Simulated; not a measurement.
Input of a run:

Contents of input.yaml:

```yaml
crystal:
  lattice:
    - [4.375635, 0.0, 0.0]
    - [0.0, 4.375635, 0.0]
    - [0.0, 0.0, 4.375635]
  atoms:
    - { symbol: Lu, position: [0.5, 0.5, 0.5] }
    - { symbol: K, position: [0.0, 0.0, 0.0] }
    - { symbol: O, position: [0.0, 0.5, 0.5] }
    - { symbol: O, position: [0.5, 0.0, 0.5] }
    - { symbol: O, position: [0.5, 0.5, 0.0] }
hamiltonian:
  xc: r2scan
  pseudopotentials: { kind: paw_fr }
magnetization:
  noncollinear: true
  spin_orbit: true
kpoints:
  mp_grid: { grid: [6, 6, 6] }
  band_path:
    path:
      - [[0.0, 0.0, 0.0], [0.0, 0.5, 0.0], [0.5, 0.5, 0.0], [0.0, 0.0, 0.0], [0.5, 0.5, 0.5], [0.0, 0.5, 0.0]]
      - [[0.5, 0.5, 0.0], [0.5, 0.5, 0.5]]
    npoints: 14
scf:
  occupations: { method: fermi_dirac, width: 0.05 }
  n_extra_bands: 12
output:
  forces: true
  stress: true
  eigenvalues: true
  fatbands: false
```

Potentials or basis: built-in PAW.

Run with:

```console
$ dft run input.yaml --threads 2 --pin off --max-ram 5632MiB --backend cpu --events-out ev --progress --plain --runs-dir out
```

Task: Estimate the pressure.

Result: -6.2 GPa.

Task: What does it give for the band gap on the k mesh?

Result: None (metal or under the smearing width).

Levels at the corners of the path, in eV from the Fermi level:
```csv
point,band 46,band 47,band 48,band 49,band 50,band 51,band 52,band 53,band 54,band 55
Γ,-0.28,-0.28,-0.28,0.29,0.29,0.32,0.32,0.32,0.32,6.23
X,-0.87,-0.84,-0.84,-0.49,-0.49,0.16,0.16,0.17,0.17,7.04
M,-1.16,-0.68,-0.68,-0.53,-0.53,-0.20,-0.20,0.20,0.20,8.31
Γ,-0.28,-0.28,-0.28,0.29,0.29,0.32,0.32,0.32,0.32,6.23
R,-1.48,-1.46,-1.46,0.21,0.21,0.23,0.23,0.23,0.23,9.42
X,-0.87,-0.84,-0.84,-0.49,-0.49,0.16,0.16,0.17,0.17,7.04
M,-1.16,-0.68,-0.68,-0.53,-0.53,-0.20,-0.20,0.20,0.20,8.31
R,-1.48,-1.46,-1.46,0.21,0.21,0.23,0.23,0.23,0.23,9.42
```

Caveat: the PAW data sets come from PBE, with cores solved anew for the run's functional, which leaves a small shift of forces and pressure.

The r2SCAN band structure with spin-orbit coupling behind this (5 atoms in its input) needed 83 s (wall time) on 2 threads of Arm Neoverse V2, with a peak memory of 1 GiB. The host was shared, so the time is rough. The program was a development build.
